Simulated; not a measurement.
# Digermane (Ge2H6): a spread of methods and bases

How do the results and run time of digermane (Ge2H6) respond when the settings are drawn wide?

Computed with an electronic-structure code, Gaussian basis. Level: the settings change from run to run.

### Step 1. The geometry

The structure was relaxed beforehand with PBE0-D4 in a triple-zeta def2 set.

SMILES `[GeH3][GeH3]`, 8 atoms, charge 0, spin multiplicity 1.

Atoms are counted from 1 here; the program's logs count them from 0.

Bond lengths: Ge1–Ge2 2.420 Å, Ge1–H3 1.537 Å, Ge1–H4 1.537 Å, Ge1–H5 1.537 Å, Ge2–H6 1.537 Å, Ge2–H7 1.537 Å, Ge2–H8 1.537 Å. Angles: Ge2–Ge1–H3 110.4°, Ge2–Ge1–H4 110.3°, Ge2–Ge1–H5 110.3°, H3–Ge1–H4 108.6°, H3–Ge1–H5 108.6°, H4–Ge1–H5 108.6°, Ge1–Ge2–H6 110.3°, Ge1–Ge2–H7 110.3°, Ge1–Ge2–H8 110.4°, H6–Ge2–H7 108.6°, H6–Ge2–H8 108.6°, H7–Ge2–H8 108.6°.

### Step 2. B3LYP5/aug-pcseg-2

Set apart from the defaults: high accuracy, the search for lower states set to off.

in.yaml reads:

```yaml
crystal:
  periodic: [false, false, false]
  atoms:
    - {symbol: Ge, position_ang: [-0.557150, 0.260243, -1.041086]}
    - {symbol: Ge, position_ang: [0.580313, -0.275071, 1.026903]}
    - {symbol: H, position_ang: [-0.351230, -0.862013, -2.071302]}
    - {symbol: H, position_ang: [-2.065039, 0.427355, -0.792983]}
    - {symbol: H, position_ang: [-0.008663, 1.571007, -1.627849]}
    - {symbol: H, position_ang: [0.359866, 0.840798, 2.061070]}
    - {symbol: H, position_ang: [2.090566, -0.425663, 0.782654]}
    - {symbol: H, position_ang: [0.043535, -1.593756, 1.606694]}
basis:
  gaussian: {orbitals: aug-pcseg-2}
hamiltonian: {xc: {name: B3LYP5}}
accuracy: high
scf: {lower_state_search: off}
output: {forces: true}
```

The run is started by

```console
dft run in.yaml --threads 2 --pin off --events-out ev --progress --plain --max-ram 20480MiB --backend cpu
```

Log:

```text
Functional definition: B3LYP5
  name "B3LYP5"
  cite "Stephens, Devlin, Chabalowski & Frisch, J. Phys. Chem. 98, 11623 (1994) doi:10.1021/j100096a001"
  cite "Becke, Phys. Rev. A 38, 3098 (1988) doi:10.1103/PhysRevA.38.3098"
  cite "Lee, Yang & Parr, Phys. Rev. B 37, 785 (1988) doi:10.1103/PhysRevB.37.785"
  cite "Vosko, Wilk & Nusair, Can. J. Phys. 58, 1200 (1980) doi:10.1139/p80-159"
  parameter a0 = 0.2
  parameter ax = 0.72
  parameter ac = 0.81
  exchange = (1 - a0 - ax)*slater_x + ax*b88_x + a0*exact_x
  correlation = (1 - ac)*vwn5_c + ac*lyp_c
these checks for a lower state are left out or cut short: stability, starts, cluster_reference, orbital_swaps, neighbouring_geometries, increment
3716 factors; integrals over basis functions are off by at most 4.7e-9 eV
mean field evaluation 1: about -113131.0499 eV, gradient 2.1e1 eV
mean field evaluation 2: about -113131.7386 eV, gradient 1.2e1 eV
mean field evaluation 4: about -113131.8650 eV, gradient 4.1e-1 eV
mean field evaluation 8: about -113131.8976 eV, gradient 2.1e-2 eV
mean field evaluation 16: about -113131.8976 eV, gradient 3.2e-7 eV
mean field -113131.89763226 eV, -4157.5205544310 hartree, gradient 7.3e-9 eV, S^2 0.000000; 0 other end points of the search recorded, 0 dependent functions left out
the calculation of the forces begins
reference -113131.89768043 eV, -4157.5205562015 hartree; 35, 35 occupied and 221, 221 virtual orbitals, 3716 factors
Total energy: -113131.89768043 eV, -4157.5205562015 hartree
Atom 0 at    -0.557150     0.260243    -1.041086 Å, force    -0.082513     0.039047    -0.149538 eV/Å
Atom 1 at     0.580313    -0.275071     1.026903 Å, force     0.082435    -0.038673     0.149751 eV/Å
Atom 2 at    -0.351230    -0.862013    -2.071302 Å, force    -0.006726    -0.000708    -0.018469 eV/Å
Atom 3 at    -2.065039     0.427355    -0.792983 Å, force    -0.014505     0.004201    -0.014271 eV/Å
Atom 4 at    -0.008663     1.571007    -1.627849 Å, force    -0.006382     0.009334    -0.017333 eV/Å
Atom 5 at     0.359866     0.840798     2.061070 Å, force     0.007798     0.000595     0.019138 eV/Å
Atom 6 at     2.090566    -0.425663     0.782654 Å, force     0.014219    -0.004896     0.013750 eV/Å
Atom 7 at     0.043535    -1.593756     1.606694 Å, force     0.005673    -0.008900     0.016973 eV/Å
Dipole moment:     0.000047    -0.000233    -0.000090 e Å
Checks for a lower state left out: stability, starts, cluster_reference, orbital_swaps, neighbouring_geometries, increment
```

Run time: 30 s. Hardware: 2 threads, shared host; peak memory 1.7 GiB.

Largest force 0.175 eV/Å, dipole 0.00 D.

### Step 3. B2PLYP/def2-mTZVPP

This run has charge +1, multiplicity 2, finite nuclei, the search for lower states set to off.

in.yaml: that of step 2 with these lines changed.

```diff
@@ -12,5 +12,6 @@
 basis:
-  gaussian: {orbitals: aug-pcseg-2}
-hamiltonian: {xc: {name: B3LYP5}}
-accuracy: high
+  gaussian: {orbitals: def2-mTZVPP, nuclear_model: gaussian}
+total_charge: 1
+magnetization: {spin_polarized: true, initial_magnetization: 1}
+hamiltonian: {xc: {name: B2PLYP}}
 scf: {lower_state_search: off}
```

Same command.

Log:

```text
Functional definition: B2PLYP
  name "B2PLYP"
  cite "Grimme, J. Chem. Phys. 124, 034108 (2006) doi:10.1063/1.2148954"
  cite "Becke, Phys. Rev. A 38, 3098 (1988) doi:10.1103/PhysRevA.38.3098"
  cite "Lee, Yang & Parr, Phys. Rev. B 37, 785 (1988) doi:10.1103/PhysRevB.37.785"
  parameter a = 0.53
  parameter c = 0.27
  exchange = (1 - a)*b88_x + a*exact_x
  correlation = (1 - c)*lyp_c + c*(mp2_os + mp2_ss)
these checks for a lower state are left out or cut short: starts, cluster_reference, orbital_swaps, neighbouring_geometries, increment
981 factors; integrals over basis functions are off by at most 6.8e-4 eV
mean field evaluation 1: about -113098.0059 eV, gradient 7.5e0 eV
mean field evaluation 2: about -113098.0034 eV, gradient 7.5e0 eV
mean field evaluation 4: about -113098.2433 eV, gradient 1.3e0 eV
mean field evaluation 8: about -113098.2490 eV, gradient 1.5e-2 eV
mean field evaluation 16: about -113098.2490 eV, gradient 3.2e-5 eV
mean field -113098.24897770 eV, -4156.2839891841 hartree, gradient 1.7e-6 eV, S^2 0.753524; 0 other end points of the search recorded, 0 dependent functions left out
18 core orbitals not correlated: weight in the atoms' cores, before any rotation towards them, 1.000 or more for the frozen orbitals, at most 0.000 for the correlated occupied ones
reference -113098.24913464 eV, -4156.2839949512 hartree; 17, 16 occupied and 67, 68 virtual orbitals, 981 factors
second order -14.54147814 eV of doubles, -0.00000000 eV of singles
the calculation of the forces begins
Total energy: -113102.17533373 eV, -4156.4282801068 hartree
Atom 0 at    -0.557150     0.260243    -1.041086 Å, force    -1.905427     0.897841    -3.463986 eV/Å
Atom 1 at     0.580313    -0.275071     1.026903 Å, force     1.904883    -0.895272     3.465018 eV/Å
Atom 2 at    -0.351230    -0.862013    -2.071302 Å, force     0.374253    -0.234963     0.599014 eV/Å
Atom 3 at    -2.065039     0.427355    -0.792983 Å, force     0.275163    -0.161712     0.672245 eV/Å
Atom 4 at    -0.008663     1.571007    -1.627849 Å, force     0.393493    -0.095282     0.624305 eV/Å
Atom 5 at     0.359866     0.840798     2.061070 Å, force    -0.374248     0.234134    -0.598886 eV/Å
Atom 6 at     2.090566    -0.425663     0.782654 Å, force    -0.275173     0.160788    -0.672623 eV/Å
Atom 7 at     0.043535    -1.593756     1.606694 Å, force    -0.392944     0.094466    -0.625087 eV/Å
Dipole moment:     0.000010    -0.000054    -0.000020 e Å
Checks for a lower state left out: starts, cluster_reference, orbital_swaps, neighbouring_geometries, increment
```

Run time: 9 s. Hardware: 2 threads, shared host.

Largest force 4.054 eV/Å, ⟨S²⟩ 0.754.

### Step 4. revPBE0/def2-SVPD

This run has D3(BJ) dispersion.

in.yaml: that of step 3 with these lines changed.

```diff
@@ -12,7 +12,4 @@
 basis:
-  gaussian: {orbitals: def2-mTZVPP, nuclear_model: gaussian}
-total_charge: 1
-magnetization: {spin_polarized: true, initial_magnetization: 1}
-hamiltonian: {xc: {name: B2PLYP}}
-scf: {lower_state_search: off}
+  gaussian: {orbitals: def2-SVPD}
+hamiltonian: {xc: {name: revPBE0}, dispersion: d3bj}
 output: {forces: true}
```

Launched as before.

Log:

```text
Functional definition: revPBE0
  name "revPBE0"
  cite "Zhang & Yang, Phys. Rev. Lett. 80, 890 (1998) doi:10.1103/PhysRevLett.80.890"
  cite "Adamo & Barone, J. Chem. Phys. 110, 6158 (1999) doi:10.1063/1.478522"
  cite "Perdew, Burke & Ernzerhof, Phys. Rev. Lett. 77, 3865 (1996) doi:10.1103/PhysRevLett.77.3865"
  parameter a = 0.25
  parameter kappa = 1.245
  parameter beta = 0.06672455060314922
  exchange = (1 - a)*pbe_x(kappa = kappa, mu = beta*pi^2/3) + a*exact_x
  correlation = pbe_c(beta = beta)
1206 factors; integrals over basis functions are off by at most 1.3e-3 eV
mean field evaluation 1: about -113111.8329 eV, gradient 1.8e1 eV
mean field evaluation 2: about -113112.0008 eV, gradient 1.5e1 eV
mean field evaluation 4: about -113112.1945 eV, gradient 1.9e-1 eV
mean field evaluation 8: about -113112.1967 eV, gradient 1.1e-2 eV
mean field -113112.19669513 eV, -4156.7965583453 hartree, gradient 2.3e-6 eV, S^2 0.000000; 0 other end points of the search recorded, 0 dependent functions left out
the calculation of the forces begins
reference -113112.19673693 eV, -4156.7965598816 hartree; 35, 35 occupied and 89, 89 virtual orbitals, 1206 factors
Total energy: -113112.47822206 eV, -4156.8069042694 hartree
Atom 0 at    -0.557150     0.260243    -1.041086 Å, force    -0.013134     0.006395    -0.023392 eV/Å
Atom 1 at     0.580313    -0.275071     1.026903 Å, force     0.013062    -0.006068     0.023588 eV/Å
Atom 2 at    -0.351230    -0.862013    -2.071302 Å, force     0.007807    -0.034633    -0.029172 eV/Å
Atom 3 at    -2.065039     0.427355    -0.792983 Å, force    -0.045248     0.004353     0.008751 eV/Å
Atom 4 at    -0.008663     1.571007    -1.627849 Å, force     0.017141     0.039678    -0.016340 eV/Å
Atom 5 at     0.359866     0.840798     2.061070 Å, force    -0.007084     0.034337     0.029965 eV/Å
Atom 6 at     2.090566    -0.425663     0.782654 Å, force     0.045022    -0.004621    -0.009185 eV/Å
Atom 7 at     0.043535    -1.593756     1.606694 Å, force    -0.017566    -0.039442     0.015783 eV/Å
Dipole moment:     0.000045    -0.000224    -0.000086 e Å
```

Run time: 3.2 s. Hardware: 2 threads, shared host.

Largest force 0.046 eV/Å, dipole 0.00 D.

### Step 5. wB97/x2c-TZVPPall

This run has atoms shaken by 0.03 Å, finite nuclei, high accuracy.

in.yaml reads:

```yaml
crystal:
  periodic: [false, false, false]
  atoms:
    - {symbol: Ge, position_ang: [-0.561288, 0.274581, -1.040430]}
    - {symbol: Ge, position_ang: [0.566413, -0.303618, 1.015883]}
    - {symbol: H, position_ang: [-0.363107, -0.875224, -2.023912]}
    - {symbol: H, position_ang: [-2.041406, 0.485099, -0.836637]}
    - {symbol: H, position_ang: [0.015543, 1.603063, -1.602170]}
    - {symbol: H, position_ang: [0.353222, 0.849369, 2.054884]}
    - {symbol: H, position_ang: [2.085788, -0.424415, 0.776072]}
    - {symbol: H, position_ang: [0.035772, -1.600052, 1.624104]}
basis:
  gaussian: {orbitals: x2c-TZVPPall, nuclear_model: gaussian}
hamiltonian: {xc: {name: wB97}}
accuracy: high
```

The command is unchanged.

Log:

```text
Functional definition: wB97
  name "wB97"
  cite "Chai & Head-Gordon, J. Chem. Phys. 128, 084106 (2008) doi:10.1063/1.2834918"
  cite "Becke, J. Chem. Phys. 107, 8554 (1997) doi:10.1063/1.475007"
  parameter omega = 0.4/bohr
  parameter cx1 = 1.13116
  parameter cx2 = -2.74915
  parameter cx3 = 12.0900
  parameter cx4 = -5.71642
  parameter css1 = -2.55352
  parameter css2 = 11.8926
  parameter css3 = -26.9452
  parameter css4 = 17.0927
  parameter cos1 = 3.99051
  parameter cos2 = -17.0066
  parameter cos3 = 1.07292
  parameter cos4 = 8.88211
  # The coefficients of nought are those of the uniform gas.
  exchange = spin_sum(e_x_unif_sr(omega)*poly(b97_u_x, 1, cx1, cx2, cx3, cx4)) + exact_x_lr(omega)
  correlation = spin_sum(e_c_pw_same_spin*poly(b97_u_same, 1, css1, css2, css3, css4))
      + integral(e_c_pw_opposite_spin*poly(b97_u_opposite, 1, cos1, cos2, cos3, cos4))
3064 factors; integrals over basis functions are off by at most 2.2e-8 eV
667 factors; integrals over basis functions are off by at most 2.2e-9 eV
mean field evaluation 1: about -114329.7354 eV, gradient 2.5e1 eV
mean field evaluation 2: about -114330.0285 eV, gradient 2.5e1 eV
mean field evaluation 4: about -114330.3998 eV, gradient 2.3e-1 eV
mean field evaluation 8: about -114330.3844 eV, gradient 1.4e-2 eV
mean field evaluation 16: about -114330.3844 eV, gradient 4.1e-6 eV
mean field -114330.38443228 eV, -4201.5641319685 hartree, gradient 5.9e-8 eV, S^2 0.000000; 0 other end points of the search recorded, 0 dependent functions left out
reference -114330.38443118 eV, -4201.5641319279 hartree; 35, 35 occupied and 145, 145 virtual orbitals, 3064 factors
Total energy: -114330.38443118 eV, -4201.5641319279 hartree
Relativity: scalar
```

Wall time 32 s (2 threads, shared host); peak memory 1.1 GiB.

(Continued in part 2 of 2.)
